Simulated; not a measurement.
# TiSiH2+ (doublet): from a generated start to a stationary point

Where does this start of TiSiH2+ (doublet) end when it is relaxed?

Computed with an electronic-structure code, Gaussian basis. Level: UKS PBE0/def2-TZVP.

### 1 The system as given

4 atoms, charge 1, spin multiplicity 2.

Atoms are counted from 1 here; the program's logs count them from 0.

Bond lengths: Si2–H3 1.494 Å, Si2–H4 1.492 Å. Angles: H3–Si2–H4 91.5°.

The start was built by rule and, where that kept it together, relaxed with GFN2-xTB. Sticks and bond lists go by distance. 

### 2 The run

in.yaml

```yaml
crystal:
  periodic: [false, false, false]
  atoms:
    - {symbol: Ti, position_ang: [-1.327260, 0.020581, -0.001826]}
    - {symbol: Si, position_ang: [2.040817, -0.034231, 0.002813]}
    - {symbol: H, position_ang: [3.061029, 1.057363, 0.001747]}
    - {symbol: H, position_ang: [3.104581, -1.080932, 0.006574]}
basis:
  gaussian: {orbitals: def2-TZVP}
total_charge: 1
magnetization: {spin_polarized: true, initial_magnetization: 1}
hamiltonian: {xc: pbe0}
relax: {f_tol: 0.004, max_steps: 80}
```

The run is started by

```bash
> dft run in.yaml --threads 1 --pin off --events-out ev --progress --plain --max-ram 2176MiB
```

Log:

```text
Functional definition: PBE0
  name "PBE0"
  cite "Adamo & Barone, J. Chem. Phys. 110, 6158 (1999) doi:10.1063/1.478522"
  cite "Perdew, Burke & Ernzerhof, Phys. Rev. Lett. 77, 3865 (1996) doi:10.1103/PhysRevLett.77.3865"
  parent pbe
  parameter a = 0.25
  parameter kappa = 0.804
  parameter beta = 0.06672455060314922
  exchange = (1 - a)*pbe_x(kappa = kappa, mu = beta*pi^2/3) + a*exact_x
  correlation = pbe_c(beta = beta)
822 factors; their error is unknown
mean field evaluation 1: about -31000.0470 eV, gradient 3.2e1 eV
mean field evaluation 2: about -30991.0550 eV, gradient 5.2e1 eV
mean field evaluation 4: about -31003.2323 eV, gradient 7.9e0 eV
mean field evaluation 8: about -31003.9785 eV, gradient 1.1e0 eV
mean field evaluation 16: about -31004.8742 eV, gradient 1.6e-1 eV
mean field evaluation 32: about -31005.0664 eV, gradient 5.7e-3 eV
mean field evaluation 64: about -31005.0654 eV, gradient 1.3e-2 eV
mean field evaluation 96: about -31005.0946 eV, gradient 2.2e-2 eV
mean field evaluation 128: about -31005.0602 eV, gradient 1.9e-1 eV
mean field evaluation 160: about -31005.0907 eV, gradient 2.6e-2 eV
mean field evaluation 192: about -31005.0941 eV, gradient 1.4e-1 eV
mean field evaluation 224: about -31005.0926 eV, gradient 3.7e-2 eV
mean field evaluation 256: about -31005.0603 eV, gradient 5.9e-2 eV
mean field evaluation 288: about -31005.0896 eV, gradient 1.6e-2 eV
mean field -31005.09465929 eV, -1139.4162127210 hartree, gradient 2.6e-9 eV, S^2 1.754527; 19 other end points of the search recorded, 0 dependent functions left out
the calculation of the forces begins
reference -31005.09469674 eV, -1139.4162140972 hartree; 19, 18 occupied and 75, 76 virtual orbitals, 822 factors
WARN: the results are in doubt because the forces break the atoms' symmetry
relax step   1: F+E_penalty+E_count = -31005.09465929 eV  Δ(F+E_penalty+E_count) = +0.000e0 eV  max|allowed force component| = 9.726e-1 eV/Å  Δτ_max = 0.0000 Å  (2386 SCF iters, accepted)
these checks for a lower state are left out or cut short: starts, cluster_reference, orbital_swaps, neighbouring_geometries, increment
822 factors; their error is unknown
mean field evaluation 320: about -31005.3667 eV, gradient 2.4e-7 eV
mean field -31005.36669446 eV, -1139.4262098290 hartree, gradient 2.7e-8 eV, S^2 1.764930; 1 other end points of the search recorded, 0 dependent functions left out
the calculation of the forces begins
reference -31005.36673067 eV, -1139.4262111598 hartree; 19, 18 occupied and 75, 76 virtual orbitals, 822 factors
relax step   2: F+E_penalty+E_count = -31005.36669446 eV  Δ(F+E_penalty+E_count) = -2.720e-1 eV  max|allowed force component| = 1.654e0 eV/Å  Δτ_max = 0.1940 Å  (388 SCF iters, accepted)
these checks for a lower state are left out or cut short: starts, cluster_reference, orbital_swaps, neighbouring_geometries, increment
822 factors; their error is unknown
mean field evaluation 352: about -31005.8209 eV, gradient 9.4e-4 eV
mean field -31005.82088590 eV, -1139.4429010567 hartree, gradient 1.4e-8 eV, S^2 1.766215; 0 other end points of the search recorded, 0 dependent functions left out
the calculation of the forces begins
reference -31005.82092090 eV, -1139.4429023430 hartree; 19, 18 occupied and 75, 76 virtual orbitals, 822 factors
relax step   3: F+E_penalty+E_count = -31005.82088590 eV  Δ(F+E_penalty+E_count) = -4.542e-1 eV  max|allowed force component| = 1.912e0 eV/Å  Δτ_max = 0.1914 Å  (227 SCF iters, accepted)
these checks for a lower state are left out or cut short: starts, cluster_reference, orbital_swaps, neighbouring_geometries, increment
822 factors; their error is unknown
mean field -31006.25409055 eV, -1139.4588210338 hartree, gradient 3.5e-9 eV, S^2 1.743621; 0 other end points of the search recorded, 0 dependent functions left out
the calculation of the forces begins
reference -31006.25412498 eV, -1139.4588222990 hartree; 19, 18 occupied and 75, 76 virtual orbitals, 822 factors
relax step   4: F+E_penalty+E_count = -31006.25409055 eV  Δ(F+E_penalty+E_count) = -4.332e-1 eV  max|allowed force component| = 1.418e0 eV/Å  Δτ_max = 0.1966 Å  (210 SCF iters, accepted)
these checks for a lower state are left out or cut short: starts, cluster_reference, orbital_swaps, neighbouring_geometries, increment
822 factors; their error is unknown
mean field evaluation 384: about -31006.2084 eV, gradient 3.7e0 eV
mean field -31006.46557438 eV, -1139.4665929212 hartree, gradient 2.6e-10 eV, S^2 1.646287; 0 other end points of the search recorded, 0 dependent functions left out
the calculation of the forces begins
reference -31006.46560845 eV, -1139.4665941734 hartree; 19, 18 occupied and 75, 76 virtual orbitals, 822 factors
relax step   5: F+E_penalty+E_count = -31006.46557438 eV  Δ(F+E_penalty+E_count) = -2.115e-1 eV  max|allowed force component| = 1.046e0 eV/Å  Δτ_max = 0.1950 Å  (304 SCF iters, accepted)
these checks for a lower state are left out or cut short: starts, cluster_reference, orbital_swaps, neighbouring_geometries, increment
822 factors; their error is unknown
mean field evaluation 416: about -31006.3264 eV, gradient 1.7e-2 eV
mean field -31006.48781392 eV, -1139.4674102094 hartree, gradient 1.2e-10 eV, S^2 1.661430; 0 other end points of the search recorded, 0 dependent functions left out
the calculation of the forces begins
reference -31006.48784812 eV, -1139.4674114661 hartree; 19, 18 occupied and 75, 76 virtual orbitals, 822 factors
relax step   6: F+E_penalty+E_count = -31006.48781392 eV  Δ(F+E_penalty+E_count) = -2.224e-2 eV  max|allowed force component| = 3.921e-1 eV/Å  Δτ_max = 0.0277 Å  (264 SCF iters, accepted)
these checks for a lower state are left out or cut short: starts, cluster_reference, orbital_swaps, neighbouring_geometries, increment
822 factors; their error is unknown
mean field evaluation 448: about -31006.4893 eV, gradient 8.3e-2 eV
mean field evaluation 480: about -31006.4943 eV, gradient 1.8e-6 eV
mean field -31006.49433270 eV, -1139.4676497699 hartree, gradient 2.4e-10 eV, S^2 1.661680; 0 other end points of the search recorded, 0 dependent functions left out
the calculation of the forces begins
reference -31006.49436676 eV, -1139.4676510215 hartree; 19, 18 occupied and 75, 76 virtual orbitals, 822 factors
relax step   7: F+E_penalty+E_count = -31006.49433270 eV  Δ(F+E_penalty+E_count) = -6.519e-3 eV  max|allowed force component| = 1.032e-1 eV/Å  Δτ_max = 0.1024 Å  (381 SCF iters, accepted)
these checks for a lower state are left out or cut short: starts, cluster_reference, orbital_swaps, neighbouring_geometries, increment
822 factors; their error is unknown
mean field evaluation 512: about -31006.4983 eV, gradient 2.7e-3 eV
mean field -31006.49832479 eV, -1139.4677964766 hartree, gradient 6.5e-10 eV, S^2 1.646934; 0 other end points of the search recorded, 0 dependent functions left out
the calculation of the forces begins
reference -31006.49835893 eV, -1139.4677977313 hartree; 19, 18 occupied and 75, 76 virtual orbitals, 822 factors
relax step   8: F+E_penalty+E_count = -31006.49832479 eV  Δ(F+E_penalty+E_count) = -3.992e-3 eV  max|allowed force component| = 2.206e-2 eV/Å  Δτ_max = 0.0580 Å  (315 SCF iters, accepted)
these checks for a lower state are left out or cut short: starts, cluster_reference, orbital_swaps, neighbouring_geometries, increment
822 factors; their error is unknown
mean field evaluation 544: about -31006.4984 eV, gradient 1.1e-5 eV
mean field -31006.49838212 eV, -1139.4677985836 hartree, gradient 5.4e-10 eV, S^2 1.646318; 0 other end points of the search recorded, 0 dependent functions left out
the calculation of the forces begins
reference -31006.49841626 eV, -1139.4677998380 hartree; 19, 18 occupied and 75, 76 virtual orbitals, 822 factors
relax step   9: F+E_penalty+E_count = -31006.49838212 eV  Δ(F+E_penalty+E_count) = -5.734e-5 eV  max|allowed force component| = 4.074e-3 eV/Å  Δτ_max = 0.0052 Å  (285 SCF iters, accepted)
these checks for a lower state are left out or cut short: starts, cluster_reference, orbital_swaps, neighbouring_geometries, increment
822 factors; their error is unknown
mean field -31006.49838380 eV, -1139.4677986454 hartree, gradient 7.6e-10 eV, S^2 1.646539; 0 other end points of the search recorded, 0 dependent functions left out
the calculation of the forces begins
reference -31006.49841794 eV, -1139.4677998998 hartree; 19, 18 occupied and 75, 76 virtual orbitals, 822 factors
relax step  10: F+E_penalty+E_count = -31006.49838380 eV  Δ(F+E_penalty+E_count) = -1.680e-6 eV  max|allowed force component| = 6.006e-4 eV/Å  Δτ_max = 0.0005 Å  (209 SCF iters, accepted)
822 factors; their error is unknown
mean field evaluation 576: about -31005.6935 eV, gradient 6.2e-1 eV
mean field evaluation 608: about -30974.5339 eV, gradient 8.7e1 eV
mean field evaluation 640: about -31006.4754 eV, gradient 2.5e-3 eV
mean field evaluation 672: about -31006.4976 eV, gradient 3.1e-2 eV
mean field evaluation 704: about -31006.4971 eV, gradient 1.5e-3 eV
mean field evaluation 736: about -31006.4754 eV, gradient 2.9e-4 eV
mean field evaluation 768: about -31006.4981 eV, gradient 3.9e-2 eV
mean field evaluation 800: about -31006.1750 eV, gradient 2.7e-3 eV
mean field evaluation 832: about -31006.1836 eV, gradient 1.3e-6 eV
mean field evaluation 864: about -31005.8528 eV, gradient 8.5e-2 eV
mean field evaluation 896: about -31006.1766 eV, gradient 2.2e-6 eV
mean field evaluation 928: about -31006.4010 eV, gradient 2.1e0 eV
mean field evaluation 960: about -31006.1836 eV, gradient 2.0e-3 eV
mean field -31006.49838380 eV, -1139.4677986454 hartree, gradient 7.6e-10 eV, S^2 1.646539; 16 other end points of the search recorded, 0 dependent functions left out
the calculation of the forces begins
reference -31006.49841794 eV, -1139.4677998998 hartree; 19, 18 occupied and 75, 76 virtual orbitals, 822 factors
Total energy: -31006.49841794 eV, -1139.4677998998 hartree
Atom 0 at    -0.560713    -0.003338     0.005091 Å, force    -0.000160     0.000054     0.000028 eV/Å
Atom 1 at     1.911477    -0.012810     0.002176 Å, force     0.000137    -0.000601    -0.000108 eV/Å
Atom 2 at     2.760856     1.207044    -0.000856 Å, force     0.000148     0.000428     0.000039 eV/Å
Atom 3 at     2.767548    -1.228114     0.002897 Å, force    -0.000125     0.000118     0.000041 eV/Å
Dipole moment:    -1.210195    -0.003892     0.001475 e Å
```

Wall time 9.6 min (1 thread of Arm Neoverse V2, shared host); peak memory 0.3 GiB.

Along the way:

```
step  energy from step 1 (eV)  largest force component (eV/Å)
   1                   0.0000                          0.9726
   2                  -0.2720                          1.6541
   3                  -0.7262                          1.9125
   4                  -1.1594                          1.4185
   5                  -1.3709                          1.0460
   6                  -1.3932                          0.3921
   7                  -1.3997                          0.1032
   8                  -1.4037                          0.0221
   9                  -1.4037                          0.0041
  10                  -1.4037                          0.0006
```

Distances of close pairs at the start and the end, largest changes first:

```
   bond  before (Å)  after (Å)  change (Å)
Ti1–Si2       3.369      2.472      -0.896
 Si2–H3       1.494      1.486      -0.008
 Si2–H4       1.492      1.487      -0.006
```

Mulliken charges at the end point, from the report:

```
atom  value (e)
 Ti1       0.89
 Si2      -0.02
  H3       0.07
  H4       0.07
```

At the end: Bond lengths: Ti1–Si2 2.472 Å, Si2–H3 1.486 Å, Si2–H4 1.487 Å. Angles: Ti1–Si2–H3 124.6°, Ti1–Si2–H4 125.4°, H3–Si2–H4 110.0°.

### 3 Summary of results

```
                  quantity           value
                     steps              10
             energy gained        1.404 eV
shift from the start (rms)         0.462 Å
              total energy  -31006.4984 eV
                      ⟨S²⟩           1.647
```

By distance, Ti1–Si2 formed. Ti1–Si2 went from 3.369 to 2.472 Å. The determinant is spin-contaminated (excess 0.90). No vibrations were run, so this is a stationary point, not a proven minimum, and this spin need not be the ground state's.
